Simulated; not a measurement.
# C2H7BClN: single points with varied inputs, part 2 of 2

Gaussian basis; the settings change from run to run. Earlier steps stand in the parts before.

### Step 6. B3LYP/cc-pVTZ

Options: high accuracy.

in.yaml reads:

```yaml
crystal:
  periodic: [false, false, false]
  atoms:
    - {symbol: C, position_ang: [-1.556678, 0.765015, -0.933379]}
    - {symbol: N, position_ang: [-0.561303, -0.131236, -0.395072]}
    - {symbol: B, position_ang: [0.550409, 0.152507, 0.388223]}
    - {symbol: C, position_ang: [1.536610, -0.954134, 0.891822]}
    - {symbol: Cl, position_ang: [0.875350, 1.850161, 0.844488]}
    - {symbol: H, position_ang: [-1.581245, 0.720166, -2.026119]}
    - {symbol: H, position_ang: [-2.554848, 0.521581, -0.557614]}
    - {symbol: H, position_ang: [-1.320343, 1.785720, -0.638577]}
    - {symbol: H, position_ang: [-0.708774, -1.100226, -0.630129]}
    - {symbol: H, position_ang: [1.260923, -1.959044, 0.561488]}
    - {symbol: H, position_ang: [1.583694, -0.956793, 1.984740]}
    - {symbol: H, position_ang: [2.553206, -0.748916, 0.543928]}
basis:
  gaussian: {orbitals: cc-pVTZ}
hamiltonian: {xc: {name: B3LYP}}
accuracy: high
```

On the command line:

```console
dft run in.yaml --threads 4 --pin off --events-out ev --progress --plain --max-ram 10444MiB
```

Log, shortened:

```text
Functional definition: B3LYP
  name "B3LYP"
  cite "Stephens, Devlin, Chabalowski & Frisch, J. Phys. Chem. 98, 11623 (1994) doi:10.1021/j100096a001"
  cite "Becke, Phys. Rev. A 38, 3098 (1988) doi:10.1103/PhysRevA.38.3098"
  cite "Lee, Yang & Parr, Phys. Rev. B 37, 785 (1988) doi:10.1103/PhysRevB.37.785"
  cite "Vosko, Wilk & Nusair, Can. J. Phys. 58, 1200 (1980) doi:10.1139/p80-159"
[...]
4551 factors; integrals over basis functions are off by at most 1.6e-8 eV
[...]
mean field -16882.79531892 eV, -620.4312844008 hartree, gradient 3.9e-8 eV, S^2 0.000000; 0 other end points of the search recorded, 0 dependent functions left out
reference -16882.79536329 eV, -620.4312860312 hartree; 24, 24 occupied and 228, 228 virtual orbitals, 4551 factors
Total energy: -16882.79536329 eV, -620.4312860312 hartree
```

Wall time 16 s (4 threads of Arm Neoverse V2, shared host); peak memory 1.9 GiB.

### Step 7. B3LYP/6-31G*

Options: multiplicity 3.

Edit in.yaml of step 6 so:

```diff
@@ -16,4 +16,4 @@
 basis:
-  gaussian: {orbitals: cc-pVTZ}
+  gaussian: {orbitals: "6-31G*"}
+magnetization: {spin_polarized: true, initial_magnetization: 2}
 hamiltonian: {xc: {name: B3LYP}}
-accuracy: high
```

Launched as before.

Log, shortened:

```text
Functional definition: B3LYP
  name "B3LYP"
  cite "Stephens, Devlin, Chabalowski & Frisch, J. Phys. Chem. 98, 11623 (1994) doi:10.1021/j100096a001"
  cite "Becke, Phys. Rev. A 38, 3098 (1988) doi:10.1103/PhysRevA.38.3098"
  cite "Lee, Yang & Parr, Phys. Rev. B 37, 785 (1988) doi:10.1103/PhysRevB.37.785"
  cite "Vosko, Wilk & Nusair, Can. J. Phys. 58, 1200 (1980) doi:10.1139/p80-159"
[...]
955 factors; integrals over basis functions are off by at most 7.2e-4 eV
[...]
mean field -16873.73725675 eV, -620.0984067556 hartree, gradient 2.7e-5 eV, S^2 2.006624; 5 other end points of the search recorded, 0 dependent functions left out
reference -16873.73747563 eV, -620.0984147992 hartree; 25, 23 occupied and 68, 70 virtual orbitals, 955 factors
Total energy: -16873.73747563 eV, -620.0984147992 hartree
```

Wall time 2.8 s (4 threads of Arm Neoverse V2, shared host); peak memory 0.57 GiB.

⟨S²⟩ 2.007.

### Step 8. r2SCAN/aug-cc-pVDZ

Edit in.yaml of step 7 so:

```diff
@@ -16,4 +16,4 @@
 basis:
-  gaussian: {orbitals: "6-31G*"}
-magnetization: {spin_polarized: true, initial_magnetization: 2}
-hamiltonian: {xc: {name: B3LYP}}
+  gaussian: {orbitals: aug-cc-pVDZ}
+hamiltonian: {xc: {name: r2SCAN}}
+output: {forces: true}
```

The command is unchanged.

Log, shortened:

```text
Functional definition: r2SCAN
  name "r2SCAN"
  cite "Furness, Kaplan, Ning, Perdew & Sun, J. Phys. Chem. Lett. 11, 8208 (2020) doi:10.1021/acs.jpclett.0c02405"
  cite "Furness, Kaplan, Ning, Perdew & Sun, J. Phys. Chem. Lett. 11, 9248 (2020) doi:10.1021/acs.jpclett.0c03077"
  parent r2scan
[...]
1676 factors; their error is unknown
[...]
mean field -16877.07803830 eV, -620.2211782133 hartree, gradient 2.2e-5 eV, S^2 0.000000; 0 other end points of the search recorded, 0 dependent functions left out
[...]
reference -16877.07806851 eV, -620.2211793233 hartree; 24, 24 occupied and 158, 158 virtual orbitals, 1676 factors
Total energy: -16877.07806851 eV, -620.2211793233 hartree
Atom 0 at    -1.556678     0.765015    -0.933379 Å, force    -0.118607     0.101245    -0.065013 eV/Å
Atom 1 at    -0.561303    -0.131236    -0.395072 Å, force    -0.004865    -0.028057    -0.007946 eV/Å
Atom 2 at     0.550409     0.152507     0.388223 Å, force     0.202037    -0.276383     0.094848 eV/Å
Atom 3 at     1.536610    -0.954134     0.891822 Å, force    -0.134692     0.130487    -0.072312 eV/Å
Atom 4 at     0.875350     1.850161     0.844488 Å, force     0.069079     0.363813     0.098233 eV/Å
Atom 5 at    -1.581245     0.720166    -2.026119 Å, force    -0.009151    -0.014550    -0.229437 eV/Å
Atom 6 at    -2.554848     0.521581    -0.557614 Å, force    -0.210781    -0.056026     0.073904 eV/Å
Atom 7 at    -1.320343     1.785720    -0.638577 Å, force     0.047241     0.205883     0.059339 eV/Å
Atom 8 at    -0.708774    -1.100226    -0.630129 Å, force    -0.029062    -0.248407    -0.053558 eV/Å
Atom 9 at     1.260923    -1.959044     0.561488 Å, force    -0.055820    -0.211258    -0.067488 eV/Å
Atom 10 at     1.583694    -0.956793     1.984740 Å, force     0.026517    -0.003717     0.227341 eV/Å
Atom 11 at     2.553206    -0.748916     0.543928 Å, force     0.218103     0.036969    -0.057912 eV/Å
Dipole moment:    -0.307938    -0.393643    -0.261044 e Å
```

Run time: 4.5 s. Hardware: 4 threads of Arm Neoverse V2, shared host; peak memory 0.57 GiB.

Largest force 0.383 eV/Å, dipole 2.71 D.

### Step 9. MP2/cc-pVTZ

Set apart from the defaults: atoms shaken by 0.15 Å.

in.yaml reads:

```yaml
crystal:
  periodic: [false, false, false]
  atoms:
    - {symbol: C, position_ang: [-1.643723, 0.528822, -0.807654]}
    - {symbol: N, position_ang: [-0.478853, -0.317316, -0.397283]}
    - {symbol: B, position_ang: [0.839265, 0.332512, 0.630954]}
    - {symbol: C, position_ang: [1.592900, -0.676923, 1.042747]}
    - {symbol: Cl, position_ang: [0.657412, 1.832826, 0.520444]}
    - {symbol: H, position_ang: [-1.531740, 1.035386, -2.242303]}
    - {symbol: H, position_ang: [-2.462429, 0.491807, -0.588726]}
    - {symbol: H, position_ang: [-1.402685, 1.975569, -0.635978]}
    - {symbol: H, position_ang: [-0.695099, -1.277436, -0.605852]}
    - {symbol: H, position_ang: [1.281168, -2.098984, 0.632430]}
    - {symbol: H, position_ang: [1.557120, -0.999291, 1.919993]}
    - {symbol: H, position_ang: [2.591328, -0.713068, 0.640943]}
basis:
  gaussian: {orbitals: cc-pVTZ}
hamiltonian: {xc: {name: HF}}
correlation: {method: mp2}
output: {forces: true}
```

Launched as before.

Log, shortened:

```text
Functional definition: HF
  name "HF"
  cite "Fock, Z. Phys. 61, 126 (1930) doi:10.1007/BF01340294"
  parent pbe
[...]
1430 factors; integrals over basis functions are off by at most 1.2e-3 eV
[...]
mean field -16821.26881599 eV, -618.1702271221 hartree, gradient 1.7e-6 eV, S^2 0.000000; 0 other end points of the search recorded, 0 dependent functions left out
9 core orbitals not correlated: weight in the atoms' cores, before any rotation towards them, 1.000 or more for the frozen orbitals, at most 0.000 for the correlated occupied ones
reference -16821.26881599 eV, -618.1702271221 hartree; 15, 15 occupied and 228, 228 virtual orbitals, 1430 factors
second order -24.25824648 eV of doubles, -0.00000000 eV of singles
[...]
Total energy: -16845.52706247 eV, -619.0617012375 hartree
Atom 0 at    -1.643723     0.528822    -0.807654 Å, force    20.269868     6.578184    -8.074860 eV/Å
[...]
Atom 2 at     0.839265     0.332512     0.630954 Å, force    -9.307170    -3.760771    -6.416105 eV/Å
Atom 3 at     1.592900    -0.676923     1.042747 Å, force     5.548449    -9.524938    -4.987987 eV/Å
Atom 4 at     0.657412     1.832826     0.520444 Å, force     0.408632     9.385267     0.528797 eV/Å
Atom 5 at    -1.531740     1.035386    -2.242303 Å, force    -0.695278    -2.082947     3.629011 eV/Å
Atom 6 at    -2.462429     0.491807    -0.588726 Å, force   -16.446262    -1.814269     4.524207 eV/Å
Atom 7 at    -1.402685     1.975569    -0.635978 Å, force    -0.590248    -4.492170     0.167980 eV/Å
Atom 8 at    -0.695099    -1.277436    -0.605852 Å, force     0.407177    -0.425655     0.355236 eV/Å
Atom 9 at     1.281168    -2.098984     0.632430 Å, force     0.326778     4.338607     0.519736 eV/Å
Atom 10 at     1.557120    -0.999291     1.919993 Å, force     0.294001    -1.953228     8.126458 eV/Å
Atom 11 at     2.591328    -0.713068     0.640943 Å, force     0.689296     0.304494     0.341545 eV/Å
Dipole moment:     0.273693    -0.148739     0.338408 e Å
```

It took 8 s on 4 threads of Arm Neoverse V2, shared host; peak memory 0.7 GiB.

Largest force 22.789 eV/Å, dipole 2.21 D.

### Step 10. wB97X-V/cc-pVTZ

in.yaml reads:

```yaml
crystal:
  periodic: [false, false, false]
  atoms:
    - {symbol: C, position_ang: [-1.556678, 0.765015, -0.933379]}
    - {symbol: N, position_ang: [-0.561303, -0.131236, -0.395072]}
    - {symbol: B, position_ang: [0.550409, 0.152507, 0.388223]}
    - {symbol: C, position_ang: [1.536610, -0.954134, 0.891822]}
    - {symbol: Cl, position_ang: [0.875350, 1.850161, 0.844488]}
    - {symbol: H, position_ang: [-1.581245, 0.720166, -2.026119]}
    - {symbol: H, position_ang: [-2.554848, 0.521581, -0.557614]}
    - {symbol: H, position_ang: [-1.320343, 1.785720, -0.638577]}
    - {symbol: H, position_ang: [-0.708774, -1.100226, -0.630129]}
    - {symbol: H, position_ang: [1.260923, -1.959044, 0.561488]}
    - {symbol: H, position_ang: [1.583694, -0.956793, 1.984740]}
    - {symbol: H, position_ang: [2.553206, -0.748916, 0.543928]}
basis:
  gaussian: {orbitals: cc-pVTZ}
hamiltonian: {xc: {name: wB97X-V}}
```

The command is unchanged.

Log, shortened:

```text
Functional definition: wB97X-V
  name "wB97X-V"
  cite "Mardirossian & Head-Gordon, Phys. Chem. Chem. Phys. 16, 9904 (2014) doi:10.1039/C3CP54374A"
  cite "Becke, J. Chem. Phys. 107, 8554 (1997) doi:10.1063/1.475007"
  cite "Vydrov & Van Voorhis, J. Chem. Phys. 133, 244103 (2010) doi:10.1063/1.3521275"
[...]
      + integral(e_c_pw_opposite_spin*poly(b97_u_opposite, cos0, cos1)) + vv10(b, c)
1423 factors; their error is unknown
330 factors; integrals over basis functions are off by at most 2.3e-5 eV
[...]
mean field -16878.97124256 eV, -620.2907521863 hartree, gradient 6.4e-5 eV, S^2 0.000000; 0 other end points of the search recorded, 0 dependent functions left out
reference -16878.97124054 eV, -620.2907521122 hartree; 24, 24 occupied and 228, 228 virtual orbitals, 1423 factors
Total energy: -16878.97124054 eV, -620.2907521122 hartree
```

It took 6.5 s on 4 threads of Arm Neoverse V2, shared host; peak memory 0.65 GiB.

### Step 11. The runs in one table

| level | charge | multiplicity | geometry | functions | energy (eV) | time |
| --- | --- | --- | --- | --- | --- | --- |
| B3LYP5/def2-mTZVP | 0 | 1 | shaken | 119 | -16862.861 | 4.6 s |
| PBEsol/cc-pVDZ | 0 | 1 | shaken | 109 | -16828.478 | 3.4 s |
| SPW92/aug-pcseg-2 | 0 | 3 | scaled | 395 | -16831.207 | 54 s |
| B97M-V/def2-TZVPP | 0 | 1 | relaxed | 264 | -16878.928 | 9 s |
| B3LYP/cc-pVTZ | 0 | 1 | relaxed | 252 | -16882.795 | 16 s |
| B3LYP/6-31G* | 0 | 3 | relaxed | 93 | -16873.737 | 2.8 s |
| r2SCAN/aug-cc-pVDZ | 0 | 1 | relaxed | 182 | -16877.078 | 4.5 s |
| MP2/cc-pVTZ | 0 | 1 | shaken | 252 | -16845.527 | 8 s |
| wB97X-V/cc-pVTZ | 0 | 1 | relaxed | 252 | -16878.971 | 6.5 s |

### Step 12. Outcome

The summary covers parts 1 to 2.

| quantity | value |
| --- | --- |
| runs | 9 |
| quickest | B3LYP/6-31G*, 2.8 s |
| slowest | SPW92/aug-pcseg-2, 54 s |
| spread of total energies, same state and geometry | 5.7 eV |

**Reading.** SPW92/aug-pcseg-2 took 20 times as long as B3LYP/6-31G*. The jobs differ in tasks and options as well as level. Total energies at one charge and spin differ by 6 eV between levels, so only differences within one level mean anything. At the PBE0-D4/def2-TZVP geometry and in the same state, runs without warnings or point charges leave forces up to 0.38 eV/Å (r2SCAN/aug-cc-pVDZ), against 43.5 eV/Å where the atoms were moved.
